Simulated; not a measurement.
**LaZnSbO: response properties**

This session takes LaZnSbO and sets out to relax the cell, relax to small forces and stress and compute its response.

Method: DFT PBE, scalar-relativistic, plane waves, PAW.

1 further run of the same task is left out (set aside as unsound or not needed).

**The experiment to reproduce.**

“Structural and 121Sb M\"ossbauer Spectroscopic Investigations of the Antimonide Oxides REMnSbO (RE = La, Ce, Pr, Nd, Sm, Gd, Tb) and REZnSbO (RE = La, Ce, Pr)”, 2008, arxiv:0804.1855 reports, for a bulk crystal of LaZnSbO at 300 K: lattice constant a 4.2267 Å; lattice constant c 9.538 Å.

How close the calculation comes is told below.

## Step 1: The system as given

It takes space group P4/nmm (No. 129, tetragonal). Conventional cell: a = 4.246 Å, b = 4.246 Å, c = 9.666 Å, α = 90.00°, β = 90.00°, γ = 90.00°. La (site symmetry 4mm) has 4 O at 2.42 Å as nearest neighbours. Zn (site symmetry -4m2) has 4 Sb at 2.75 Å and 4 Zn at 3.00 Å as nearest neighbours. Sb (site symmetry 4mm) has 4 Zn at 2.75 Å as nearest neighbours. O (site symmetry -4m2) is surrounded by 4 La at 2.42 Å.

Coordinates:

```cif
data_structure
_symmetry_space_group_name_H-M 'P 1'
_symmetry_Int_Tables_number 1
_cell_length_a 4.2463
_cell_length_b 4.2463
_cell_length_c 9.6661
_cell_angle_alpha 90.000
_cell_angle_beta 90.000
_cell_angle_gamma 90.000
_cell_volume 174.29
loop_
_atom_site_label
_atom_site_type_symbol
_atom_site_fract_x
_atom_site_fract_y
_atom_site_fract_z
_atom_site_occupancy
La1 La 0.00000 0.50000 0.88069 1
La2 La 0.50000 0.00000 0.11931 1
Zn1 Zn 0.00000 0.00000 0.50000 1
Zn2 Zn 0.50000 0.50000 0.50000 1
Sb1 Sb 0.50000 0.00000 0.68015 1
Sb2 Sb 0.00000 0.50000 0.31985 1
O1 O 0.50000 0.50000 0.00000 1
O2 O 0.00000 0.00000 0.00000 1
```

The structure comes from the Materials Project (structure only).

## Step 2: Quick check of gap, pressure and forces

input.yaml

```yaml
crystal:
  lattice:
    - [4.246295, 0.0, 0.0]
    - [0.0, 4.246295, 0.0]
    - [0.0, 0.0, 9.666095]
  atoms:
    - { symbol: La, position: [0.0, 0.5, 0.880692] }
    - { symbol: La, position: [0.5, 0.0, 0.119308] }
    - { symbol: Zn, position: [0.0, 0.0, 0.5] }
    - { symbol: Zn, position: [0.5, 0.5, 0.5] }
    - { symbol: Sb, position: [0.5, 0.0, 0.68015] }
    - { symbol: Sb, position: [0.0, 0.5, 0.31985] }
    - { symbol: O, position: [0.5, 0.5, 0.0] }
    - { symbol: O, position: [0.0, 0.0, 0.0] }
basis:
  ecutwfc: 420
kpoints:
  mp_grid: { grid: [4, 4, 2] }
hamiltonian:
  xc: pbe
scf:
  occupations: { method: gaussian, width: 0.1 }
output:
  forces: true
  stress: true
  eigenvalues: true
```

On the command line:

```bash
$ dft run input.yaml --threads 1 --pin off --max-ram 2560MiB --backend cpu --events-out ev --progress --plain --runs-dir out
```

Standard output, shortened:

```text
Warning: RAYON_NUM_THREADS=1 ignored (pool sized by the plan → 1); use --threads N
[...]
Pseudopotentials: kind: paw
Pseudopotential: La, paw, valence charge 11, recommended cutoff 420 eV (normal), La.paw
Pseudopotential: Zn, paw, valence charge 12, recommended cutoff 420 eV (normal), Zn.paw
Pseudopotential: Sb, paw, valence charge 15, recommended cutoff 420 eV (normal), Sb.paw
Pseudopotential: O, paw, valence charge 6, recommended cutoff 420 eV (normal), O.paw
Functional definition: PBE
[...]
Crystal: 8 atoms, lattice volume = 174.290 Å³
Basis set: ecut = 420 eV, 3385 PW (Γ), exchange–correlation on 60×60×144 points (8 copies of the dense FFT grid, shifted against one another)
[...]
Entropy (-TS):   -0.008255 eV (-1.032 meV/atom)
Fermi energy:    10.792383 eV
[...]
--- Forces (eV/Å), atoms counted from 1 ---
  atom   1  La    -0.00000000     0.00000000    -0.07765185
  atom   2  La     0.00000000     0.00000000     0.07765185
  atom   3  Zn     0.00000000     0.00000000    -0.00000000
  atom   4  Zn    -0.00000000     0.00000000     0.00000000
  atom   5  Sb    -0.00000000     0.00000000    -0.01119343
  atom   6  Sb     0.00000000     0.00000000     0.01119343
  atom   7  O     -0.00000000     0.00000000     0.00000000
  atom   8  O      0.00000000     0.00000000    -0.00000000
[...]
--- Stress (GPa, compression-positive) ---
        0.239426       0.000000      -0.000000
        0.000000       0.239426      -0.000000
       -0.000000      -0.000000      -0.377458
  P = ⅓ Tr σ = 0.0338 GPa (0.338 kbar)
--- Band table (eV; the first three rows and the last of 12) ---
[...]
```

Run time: 21 s. Hardware: 1 thread of Arm Neoverse N1, shared host; peak memory 0.52 GiB.

From the probe: pressure 0.0 GPa, largest force 0.08 eV/Å, gap on this mesh none (metal).

[end of part 1 of 3]
